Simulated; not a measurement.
# ThGeO4 (I4_1/amd): seeking the equilibrium cell, part 3 of 3

Aim: the volume at which the pressure of ThGeO4 (I4_1/amd) vanishes.

DFT PBE, scalar-relativistic, plane waves, PAW. The steps go on from the part before.

## 6. The same volume, run 5

The input, input.yaml:

```yaml
crystal:
  lattice:
    - [-3.6540235979, 3.6540235979, 3.298857083]
    - [3.6540235979, -3.6540235979, 3.298857083]
    - [3.6540235979, 3.6540235979, -3.298857083]
  atoms:
    - { symbol: Th, position: [0.0, 0.0, 0.0] }
    - { symbol: Th, position: [0.75, 0.25, 0.5] }
    - { symbol: Ge, position: [0.5, 0.5, 0.0] }
    - { symbol: Ge, position: [0.25, 0.75, 0.5] }
    - { symbol: O, position: [0.5029298956, 0.3208676214, 0.1820622742] }
    - { symbol: O, position: [0.0708676214, 0.3888053472, 0.3179377258] }
    - { symbol: O, position: [0.1388053472, 0.3208676214, 0.8179377258] }
    - { symbol: O, position: [0.0708676214, 0.7529298956, 0.6820622742] }
    - { symbol: O, position: [0.2470701044, 0.9291323786, 0.3179377258] }
    - { symbol: O, position: [0.6791323786, 0.4970701044, 0.8179377258] }
    - { symbol: O, position: [0.6111946528, 0.9291323786, 0.6820622742] }
    - { symbol: O, position: [0.6791323786, 0.8611946528, 0.1820622742] }
basis:
  ecutwfc: 420
  ecutrho_ratio: 4
kpoints:
  mp_grid: { grid: [4, 4, 4] }
hamiltonian:
  xc: pbe
scf:
  occupations: { method: gaussian, width: 0.05 }
output:
  forces: true
  stress: true
  eigenvalues: true
relax:
  f_tol: 0.01
  max_steps: 40
  cell: { stress_tol: 0.1, fix: [volume] }
```

The run is started by

```
$ dft run input.yaml --threads 4 --pin off --max-ram 10240MiB --backend cpu --events-out ev --progress --plain --runs-dir out
```

Output:

```text
Warning: RAYON_NUM_THREADS=4 ignored (pool sized by the plan → 4); use --threads N
Engine: dft, aarch64-unknown-linux-gnu
Pseudopotentials: kind: paw
Pseudopotential: Th, paw, valence charge 12, recommended cutoff 420 eV (normal), Th.paw
Pseudopotential: Ge, paw, valence charge 14, recommended cutoff 420 eV (normal), Ge.paw
Pseudopotential: O, paw, valence charge 6, recommended cutoff 420 eV (normal), O.paw
Functional definition: PBE
  parameter kappa = 0.804
  parameter beta = 0.06672455060314922
  exchange = pbe_x(kappa = kappa, mu = beta*pi^2/3)
  correlation = pbe_c(beta = beta)
Crystal: 12 atoms, lattice volume = 176.184 Å³
Basis set: ecut = 420 eV, 3459 PW (Γ), exchange–correlation on 90×90×90 points (8 copies of the dense FFT grid, shifted against one another)
Bands: 62, of which v1, the nominal top of the filled ones, is band 50 counted from 1 (49 counted from 0)
Symmetry: 16 space group operations
Space group: I41/amd (ITA 141), of the structure as read, at distance tolerance 5.6e-5 Å
k-points: 13 of 64
Non-local potential: Th, projectors of the file, l = 0: 3, l = 1: 2, l = 2: 2, l = 3: 3
Non-local potential: Ge, projectors of the file, l = 0: 2, l = 1: 2, l = 2: 3, l = 3: 1
Non-local potential: O, projectors of the file, l = 0: 2, l = 1: 2, l = 2: 1
PAW form: soft (Blöchl's): semilocal exchange-correlation on the pseudo side does not see the compensation charge
PAW one-centre angular grid: Th, 590 points (default); XC on 64 Gauss nodes
PAW one-centre angular grid: Ge, 590 points (default); XC on 64 Gauss nodes
PAW one-centre angular grid: O, 110 points (default); XC on 64 Gauss nodes
Initial density: superposition of atomic densities (neutral atoms: chi_scale 0, normalization atom), corrected by the library's trained network
Initial wavefunctions: pseudopotential atomic-orbital guess
Functional: x = pbe(κ = 0.804, μ = 0.2195149727645171), c = pbe(β = 0.06672455060314922)
SCF iter   1: F=—  HF=-39610.247111 eV  |F-HF|=—  |Δ(HF+E_count)|=         —  Δρ=2.83e-3  dr2=5.29e-3  ethr=1.77e-3  ⟨swp⟩=5.8  Hψ=3174  notcnv=0  defer=2
preconditioner: auto → Resta (q_TF=auto, 2.483 Å⁻¹)  ε∞=3.9  [insulator: Δε(μ)=3.888 eV  Ē_g=16.052 eV  σ=0.050 eV  W_gap=1.00  n_scr=46 (ndim 8)  ℏωp=27.4 eV  f_vac=0.082  D(μ)=0.00/eV (n_scr^D=0)  ε∞_Penn≈3.9]
SCF iter   2: F=—  HF=-39610.252996 eV  |F-HF|=—  |Δ(HF+E_count)|=   5.88e-3  Δρ=1.51e-3  dr2=1.10e-3  ethr=5.29e-6  ⟨swp⟩=2.0  Hψ=1601  notcnv=0  defer=2
SCF iter   3: F=—  HF=-39610.255767 eV  |F-HF|=—  |Δ(HF+E_count)|=   2.77e-3  Δρ=5.92e-4  dr2=3.41e-4  ethr=1.10e-6  ⟨swp⟩=2.0  Hψ=1232  notcnv=0  defer=2
SCF iter   4: F=—  HF=-39610.256033 eV  |F-HF|=—  |Δ(HF+E_count)|=   2.66e-4  Δρ=8.73e-5  dr2=7.60e-6  ethr=3.41e-7  ⟨swp⟩=2.1  Hψ=1194  notcnv=0  defer=2
SCF iter   5: F=—  HF=-39610.256166 eV  |F-HF|=—  |Δ(HF+E_count)|=   1.33e-4  Δρ=2.97e-5  dr2=1.10e-6  ethr=7.60e-9  ⟨swp⟩=2.0  Hψ=1370  notcnv=0  defer=2
SCF iter   6: F=—  HF=-39610.256168 eV  |F-HF|=—  |Δ(HF+E_count)|=   1.82e-6  Δρ=1.06e-5  dr2=1.60e-7  ethr=1.10e-9  ⟨swp⟩=2.0  Hψ=1364  notcnv=0  defer=2
SCF iter   7: F=-39610.256168 eV  HF=-39610.256168 eV  |F-HF|=4.25e-8  |Δ(HF+E_count)|=   2.04e-7  Δρ=3.80e-6  dr2=2.28e-8  ethr=1.00e-10  ⟨swp⟩=9.8  Hψ=3362  notcnv=0
SCF 1 converged in 7 iterations: F = -39610.256168 eV  dr2 = 2.28e-8
relax step   1: F+E_penalty+E_count = -39610.25616848 eV  Δ(F+E_penalty+E_count) = +0.000e0 eV  max|allowed force component| = 6.773e-3 eV/Å  Δτ_max = 0.0000 Å  P = -0.005 GPa  Ω = 176.184 Å³  fix = [volume]  reactions: volume -0.005 GPa  (7 SCF iters, dr2 threshold 1.00e-7 eV, accepted)
Initial density: handed on by an earlier stage of this run
Initial wavefunctions: pseudopotential atomic-orbital guess (no wavefunctions were taken with the density)
iter 1 solved again at ethr=1.94e-8 eV; its pass at ethr=3.10e-3 eV (dr2=1.94e-5 eV) is discarded
SCF iter   1: F=—  HF=-39610.256034 eV  |F-HF|=—  |Δ(HF+E_count)|=         —  Δρ=3.82e-6  dr2=2.30e-8  ethr=1.94e-8  ⟨swp⟩=4.6  Hψ=5941  notcnv=0
preconditioner: auto → Resta (q_TF=auto, 2.483 Å⁻¹)  ε∞=3.9  [insulator: Δε(μ)=3.877 eV  Ē_g=16.049 eV  σ=0.050 eV  W_gap=1.00  n_scr=46 (ndim 8)  ℏωp=27.4 eV  f_vac=0.085  D(μ)=0.00/eV (n_scr^D=0)  ε∞_Penn≈3.9]
SCF iter   2: F=—  HF=-39610.256168 eV  |F-HF|=—  |Δ(HF+E_count)|=   1.34e-4  Δρ=2.41e-6  dr2=1.11e-8  ethr=2.30e-11  ⟨swp⟩=2.8  Hψ=1702  notcnv=0
SCF iter   3: F=—  HF=-39610.256168 eV  |F-HF|=—  |Δ(HF+E_count)|=   2.36e-8  Δρ=1.49e-6  dr2=2.95e-9  ethr=1.11e-11  ⟨swp⟩=2.0  Hψ=1404  notcnv=0
SCF iter   4: F=-39610.256168 eV  HF=-39610.256168 eV  |F-HF|=1.09e-10  |Δ(HF+E_count)|=  4.95e-10  Δρ=3.74e-7  dr2=1.34e-10  ethr=1.00e-12  ⟨swp⟩=4.7  Hψ=3785  notcnv=0
SCF 2 converged in 4 iterations: F = -39610.256168 eV  dr2 = 1.34e-10
relax step   2: F+E_penalty+E_count = -39610.25616848 eV  Δ(F+E_penalty+E_count) = -6.912e-9 eV  max|allowed force component| = 6.769e-3 eV/Å  Δτ_max = 0.0000 Å  P = -0.005 GPa  Ω = 176.184 Å³  fix = [volume]  reactions: volume -0.005 GPa  stress off target by 1.94e-2 GPa on what of the cell is left free  SCF on the basis re-selected at this cell (its energy is not comparable with the rows above)  (4 SCF iters)
basis re-selected at this cell: Δ(F+E_penalty+E_count) = -6.912e-9 eV, ΔP = +0.000 GPa vs the last step (what re-selecting the basis moved, of the pressure what is left beyond the Pulay correction that the steps carried, after the strain that the cell walked since its last selection, with what the two solves' SCF thresholds leave and, on support functions, any second-order correction that the steps lacked; it is no measure of the basis error at this ecutwfc). This SCF's stress stands 1.94e-2 GPa from its target on what of the cell is left free (relax.cell.stress_tol is 1.00e-1 GPa) and its largest allowed force component is 6.77e-3 eV/Å (relax.f_tol is 1.00e-2 eV/Å): within both
SCF converged after 4 iterations
Free energy (F): -39610.256168 eV
Harris-Foulkes:  -39610.256168 eV  (|F-HF|=1.09e-10)
Internal energy: -39610.256168 eV  (E = F + TS)
E sigma→0 (E₀):  -39610.256168 eV
Fermi energy:    9.356804 eV
--- Per-component energies (eV) ---
  E_band       = -413.172231
  E_kinetic    = 2079.635602
  E_local      = -9252.519104  (includes V_loc(G=0)·N_el)
  E_nonlocal   = 1548.713000
  E_hartree    = 3736.075086
  E_xc         = -1520.139637
  E_vxc        = -1238.500046  (∫ρ·V_xc dr)
  E_paw        = -29412.163198  (= ΣΔE_a)
  E_vpaw       = -1022.671468  (= ΣTr[D̂ρ^β])
  E_aug_tail   = 0.019869  (compensation charges beyond the density's cutoff)
  E_ewald      = -6789.877787
  E_smearing   = -0.000000  (= −TS)
  E_closure    = 0.000000  (closes the sum)
  Σ components = -39610.256168   (vs F -39610.256168, Δ=0.00e0)
--- Forces (eV/Å), atoms counted from 1 ---
  atom   1  Th    -0.00000000     0.00000000     0.00000000
  atom   2  Th     0.00000000     0.00000000    -0.00000000
  atom   3  Ge    -0.00000000     0.00000000     0.00000000
  atom   4  Ge     0.00000000     0.00000000    -0.00000000
  atom   5  O      0.00000000    -0.00676908     0.00501895
  atom   6  O      0.00676908     0.00000000     0.00501895
  atom   7  O     -0.00000000     0.00676908     0.00501895
  atom   8  O     -0.00676908     0.00000000     0.00501895
  atom   9  O      0.00000000     0.00676908    -0.00501895
  atom  10  O      0.00676908     0.00000000    -0.00501895
  atom  11  O      0.00000000    -0.00676908    -0.00501895
  atom  12  O     -0.00676908     0.00000000    -0.00501895
  max |Σ_I F_I| component: 3.47e-18 eV/Å
--- Stress (GPa, compression-positive) ---
        0.004442       0.000000       0.000000
        0.000000       0.004442      -0.000000
        0.000000      -0.000000      -0.024650
  P = ⅓ Tr σ = -0.0053 GPa (-0.053 kbar)
--- Band table (eV; the first three rows and the last of 13) ---
  k-point 0: bands = ["-29.1600", "-29.1009", "-15.8479", "-15.8479", "-15.8465", "-15.8465", "-15.7965", "-15.7962", "-15.6304", "-15.6283", "-15.6227", "-15.6214", "-10.3345", "-10.1482", "-10.1191", "-10.1191", "-10.0154", "-9.6580", "-9.0144", "-9.0144", "-6.7793", "-6.6827", "-6.6827", "-5.6421", "-5.5592", "-5.5592", "0.3624", "1.1747", "2.7524", "3.3935", "3.5578", "3.5578", "4.6377", "4.6765", "4.8110", "4.8110", "5.1481", "5.9677", "5.9677", "6.2733", "6.2733", "6.3281", "6.6448", "6.6448", "6.7928", "6.9624", "7.0373", "7.2641", "7.2657", "7.2657", "11.2949", "12.6835", "12.7070", "12.9603", "13.0342", "13.0342", "13.0931", "13.0931", "13.2782", "13.2963", "13.3586", "13.3586"]
  k-point 1: bands = ["-29.1514", "-29.1096", "-15.8470", "-15.8468", "-15.8461", "-15.8458", "-15.7970", "-15.7966", "-15.6301", "-15.6286", "-15.6225", "-15.6216", "-10.4963", "-10.4894", "-10.3675", "-9.9977", "-9.6488", "-9.4333", "-8.7529", "-8.7325", "-7.2415", "-6.8522", "-6.1348", "-6.0982", "-5.9398", "-5.4495", "0.8088", "1.4699", "3.1271", "3.2744", "3.4553", "4.2173", "4.4512", "4.4535", "4.8604", "5.0523", "5.1035", "5.5872", "5.6605", "6.0967", "6.2955", "6.5632", "6.6124", "6.6323", "6.7133", "6.7289", "6.8887", "6.9450", "6.9675", "7.1283", "11.7312", "12.7441", "12.7600", "12.8045", "12.9112", "13.0766", "13.0816", "13.1454", "13.1841", "13.2391", "13.2509", "13.2971"]
  k-point 2: bands = ["-29.1305", "-29.1305", "-15.8458", "-15.8458", "-15.8453", "-15.8453", "-15.7973", "-15.7973", "-15.6293", "-15.6293", "-15.6221", "-15.6221", "-10.6269", "-10.6269", "-10.3166", "-10.3166", "-9.0263", "-9.0263", "-8.8024", "-8.8024", "-6.8807", "-6.8807", "-6.6640", "-6.6640", "-5.6450", "-5.6450", "1.5486", "1.5486", "3.6216", "3.6216", "3.7078", "3.7078", "4.1759", "4.1759", "5.0275", "5.0275", "5.5142", "5.5142", "5.8239", "5.8239", "6.0792", "6.0792", "6.5539", "6.5539", "6.6622", "6.6622", "6.7515", "6.7515", "6.8557", "6.8557", "12.3903", "12.3903", "12.8519", "12.8519", "12.9790", "12.9790", "13.0002", "13.0002", "13.1863", "13.1863", "13.2634", "13.2634"]
  k-point 12: bands = ["-29.1304", "-29.1304", "-15.8482", "-15.8482", "-15.8458", "-15.8458", "-15.7957", "-15.7957", "-15.6293", "-15.6293", "-15.6220", "-15.6220", "-10.2811", "-10.2811", "-10.1811", "-10.1811", "-9.8275", "-9.8275", "-8.9681", "-8.9681", "-6.6259", "-6.6259", "-6.1781", "-6.1781", "-5.5793", "-5.5793", "0.6191", "0.6191", "3.2597", "3.2597", "3.6499", "3.6499", "4.6548", "4.6548", "4.9027", "4.9027", "5.9276", "5.9276", "6.1346", "6.1346", "6.3452", "6.3452", "6.4042", "6.4042", "6.5591", "6.5591", "6.5753", "6.5753", "7.4182", "7.4182", "12.4205", "12.4205", "12.6372", "12.6372", "12.9868", "12.9868", "13.0357", "13.0357", "13.1865", "13.1865", "13.2580", "13.2580"]
--- Relaxed structure (1 steps of the walk, 1 accepted, 1 SCFs on fresh bases) ---
  F+E_penalty+E_count = -39610.25616848 eV   max|allowed force component| = 6.769e-3 eV/Å   (the final SCF, on the basis selected at the relaxed cell)
  cell:  # Å, volume = 176.1839 Å³
    - [-3.6540235979, 3.6540235979, 3.298857083]
    - [3.6540235979, -3.6540235979, 3.298857083]
    - [3.6540235979, 3.6540235979, -3.298857083]
  atoms:
    - { symbol: Th, position: [0.0, 0.0, 0.0] }
    - { symbol: Th, position: [0.75, 0.25, 0.49999999999999994] }
    - { symbol: Ge, position: [0.5, 0.5, 0.0] }
    - { symbol: Ge, position: [0.25, 0.75, 0.49999999999999994] }
    - { symbol: O, position: [0.5029298956, 0.3208676214, 0.1820622742] }
    - { symbol: O, position: [0.07086762139999996, 0.38880534719999993, 0.31793772579999996] }
    - { symbol: O, position: [0.13880534719999996, 0.3208676213999999, 0.8179377257999999] }
    - { symbol: O, position: [0.0708676214, 0.7529298956, 0.6820622742] }
    - { symbol: O, position: [0.24707010439999993, 0.9291323785999999, 0.31793772579999996] }
    - { symbol: O, position: [0.6791323785999999, 0.49707010439999993, 0.8179377257999999] }
    - { symbol: O, position: [0.6111946527999998, 0.9291323785999999, 0.6820622742] }
    - { symbol: O, position: [0.6791323786, 0.8611946527999998, 0.1820622742] }
```

It took 6 s on 4 threads of Arm Neoverse V1, shared host; peak memory 0.68 GiB.

Step by step:

| step | energy from step 1 (meV/atom) | largest force component (eV/Å) | pressure (GPa) | volume (Å³/atom) |
| --- | --- | --- | --- | --- |
| 1 | 0.0 | 0.007 | -0.01 | 14.682 |
| 2 | 0.0 | 0.007 | -0.01 | 14.682 |

Step 1 is the start. Step 2 repeats the geometry before it on a plane-wave basis chosen anew for the final cell, which leaves the energy as it was.

Read off: volume 14.682 Å³/atom, pressure -0.01 GPa, gap on the mesh 3.88 eV.

## 7. The runs together

| run | functional | volume (Å³/atom) | pressure (GPa) | energy from the first of its functional (meV/atom) | k mesh |
| --- | --- | --- | --- | --- | --- |
| 1 | PBE | 15.382 | -6.57 | 0.0 | 4×4×4 |
| 2 | PBE | 15.382 | -6.15 | -1.4 | 4×4×4 |
| 3 | PBE | 14.751 | -0.68 | -15.2 | 4×4×4 |
| 4 | PBE | 14.682 | -0.01 | -15.3 | 4×4×4 |
| 5 | PBE | 14.682 | -0.01 | -15.3 | 4×4×4 |

## 8. What came out

This closing draws on all 3 parts. Changes of volume or cell count from the first structure of part 1.

```
         quantity                                                                      value
           volume                                                             14.682 Å³/atom
         pressure                                                                  -0.01 GPa
conventional cell  a = 7.308 Å, b = 7.308 Å, c = 6.598 Å, α = 90.00°, β = 90.00°, γ = 90.00°
  gap on the mesh                                                                    3.88 eV
```

**Reading.** The volume went from 15.38 to 14.68 Å³/atom (-4.5 %), where 0.01 GPa is left. Spin–orbit coupling is left out, though the cell holds Th; in elements this heavy it can shift levels and gaps by tenths of an eV.

These are semilocal Kohn-Sham gaps, which aren't the measured quantity. Such gaps usually fall short of the measured ones.
